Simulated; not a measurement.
# Ionisation energy and size from K²⁺ to Co²⁺

How do ionisation energy and radius run along this set of elements? Each needs two runs, the species and its ion; the difference of their energies is the Δ-SCF value.

Method: scalar-relativistic Kohn-Sham, PBE, spin-unpolarised, spherical densities, finite nucleus. Code: a radial shooting solver on a logarithmic mesh, Libxc functionals.

### Step 1. Starting point

* species: K²⁺, Ca²⁺, Sc²⁺, Ti²⁺, V²⁺, Cr²⁺, Mn²⁺, Fe²⁺, Co²⁺
* runs: 18, each species and its next ion

### Step 2. K²⁺, [Ne] 3s2 3p5

Input:

```text
Z 19
configuration [Ne] 3s2 3p5
relativity scalar-relativistic
functional pbe,pbe
spin unpolarised
nucleus finite rms 3.4349 fm
c 137.035999084
```

### Step 3. K³⁺, [Ne] 3s2 3p4

Changes since step 2:

```diff
@@ -1,3 +1,3 @@
 Z 19
-configuration [Ne] 3s2 3p5
+configuration [Ne] 3s2 3p4
 relativity scalar-relativistic
```

### Step 4. Ca²⁺, [Ar]

Input:

```text
Z 20
configuration [Ar]
relativity scalar-relativistic
functional pbe,pbe
spin unpolarised
nucleus finite rms 3.4776 fm
c 137.035999084
```

### Step 5. Ca³⁺, [Ne] 3s2 3p5

Changes since step 4:

```diff
@@ -1,3 +1,3 @@
 Z 20
-configuration [Ar]
+configuration [Ne] 3s2 3p5
 relativity scalar-relativistic
```

### Step 6. Sc²⁺, [Ar] 3d1

Input:

```text
Z 21
configuration [Ar] 3d1
relativity scalar-relativistic
functional pbe,pbe
spin unpolarised
nucleus finite rms 3.5459 fm
c 137.035999084
```

### Step 7. Sc³⁺, [Ar]

Changes since step 6:

```diff
@@ -1,3 +1,3 @@
 Z 21
-configuration [Ar] 3d1
+configuration [Ar]
 relativity scalar-relativistic
```

### Step 8. Ti²⁺, [Ar] 3d2

Input:

```text
Z 22
configuration [Ar] 3d2
relativity scalar-relativistic
functional pbe,pbe
spin unpolarised
nucleus finite rms 3.5921 fm
c 137.035999084
```

### Step 9. Ti³⁺, [Ar] 3d1

Changes since step 8:

```diff
@@ -1,3 +1,3 @@
 Z 22
-configuration [Ar] 3d2
+configuration [Ar] 3d1
 relativity scalar-relativistic
```

### Step 10. V²⁺, [Ar] 3d3

Input:

```text
Z 23
configuration [Ar] 3d3
relativity scalar-relativistic
functional pbe,pbe
spin unpolarised
nucleus finite rms 3.6002 fm
c 137.035999084
```

### Step 11. V³⁺, [Ar] 3d2

Changes since step 10:

```diff
@@ -1,3 +1,3 @@
 Z 23
-configuration [Ar] 3d3
+configuration [Ar] 3d2
 relativity scalar-relativistic
```

### Step 12. Cr²⁺, [Ar] 3d4

Input:

```text
Z 24
configuration [Ar] 3d4
relativity scalar-relativistic
functional pbe,pbe
spin unpolarised
nucleus finite rms 3.6452 fm
c 137.035999084
```

### Step 13. Cr³⁺, [Ar] 3d3

Changes since step 12:

```diff
@@ -1,3 +1,3 @@
 Z 24
-configuration [Ar] 3d4
+configuration [Ar] 3d3
 relativity scalar-relativistic
```

### Step 14. Mn²⁺, [Ar] 3d5

Input:

```text
Z 25
configuration [Ar] 3d5
relativity scalar-relativistic
functional pbe,pbe
spin unpolarised
nucleus finite rms 3.7057 fm
c 137.035999084
```

### Step 15. Mn³⁺, [Ar] 3d4

Changes since step 14:

```diff
@@ -1,3 +1,3 @@
 Z 25
-configuration [Ar] 3d5
+configuration [Ar] 3d4
 relativity scalar-relativistic
```

### Step 16. Fe²⁺, [Ar] 3d6

Input:

```text
Z 26
configuration [Ar] 3d6
relativity scalar-relativistic
functional pbe,pbe
spin unpolarised
nucleus finite rms 3.7377 fm
c 137.035999084
```

### Step 17. Fe³⁺, [Ar] 3d5

Changes since step 16:

```diff
@@ -1,3 +1,3 @@
 Z 26
-configuration [Ar] 3d6
+configuration [Ar] 3d5
 relativity scalar-relativistic
```

### Step 18. Co²⁺, [Ar] 3d7

Input:

```text
Z 27
configuration [Ar] 3d7
relativity scalar-relativistic
functional pbe,pbe
spin unpolarised
nucleus finite rms 3.7875 fm
c 137.035999084
```

### Step 19. Co³⁺, [Ar] 3d6

Changes since step 18:

```diff
@@ -1,3 +1,3 @@
 Z 27
-configuration [Ar] 3d7
+configuration [Ar] 3d6
 relativity scalar-relativistic
```

Q: Predict the outcome of this session. Wanted: for each run, species; configuration; Δ-SCF; NIST; −ε(HOMO); its level; widest level; its <r>.

As calculated:

```tsv
species	configuration	Δ-SCF (eV)	NIST (eV)	−ε(HOMO) (eV)	its level	widest level	its <r> (bohr)
K²⁺	[Ne] 3s2 3p5	46.896	45.803 (semi-emp.)	39.211	3p	3p	1.35
Ca²⁺	[Ar]	51.259	50.913 (exp.)	43.060	3p	3p	1.26
Sc²⁺	[Ar] 3d1	24.870	24.757 (exp.)	17.912	3d	3d	1.57
Ti²⁺	[Ar] 3d2	26.948	27.492 (exp.)	19.680	3d	3d	1.43
V²⁺	[Ar] 3d3	28.897	29.311 (exp.)	21.317	3d	3d	1.32
Cr²⁺	[Ar] 3d4	30.748	30.96 (exp.)	22.856	3d	3d	1.23
Mn²⁺	[Ar] 3d5	32.519	33.67 (exp.)	24.318	3d	3d	1.15
Fe²⁺	[Ar] 3d6	34.223	30.65 (exp.)	25.717	3d	3d	1.08
Co²⁺	[Ar] 3d7	35.870	33.5 (semi-emp.)	27.064	3d	3d	1.02
```

**Reading.** Reference values: NIST Atomic Spectra Database (exp. measured, semi-emp. semi-empirical, theory a theoretical value adopted there). By these runs, which need not match the measured order, Ca²⁺ holds its electron most tightly (51.259 eV) and Sc²⁺ least (24.870 eV); the widest outer orbital is the 3d of Sc²⁺. Against the measured or semi-empirical entries the Δ-SCF values err by +1.6 % on average (signed), at worst +11.7 % (Fe²⁺). Spin polarisation and multiplet splitting are left out, so open shells lie too high by an amount that depends on their filling.

**Sources of the measured values.**

From NIST Atomic Spectra Database: ionisation energy of Ca²⁺ 50.9132 eV; ionisation energy of Sc²⁺ 24.7568 eV; ionisation energy of Ti²⁺ 27.4917 eV; ionisation energy of V²⁺ 29.3111 eV; ionisation energy of Cr²⁺ 30.959 ± 0.025 eV; ionisation energy of Mn²⁺ 33.668 ± 0.012 eV; ionisation energy of Fe²⁺ 30.651 ± 0.012 eV.

Cost: 18 timed runs behind this took 0.06 to 0.08 s of wall time each (median 0.08 s), on one thread (processor not recorded).
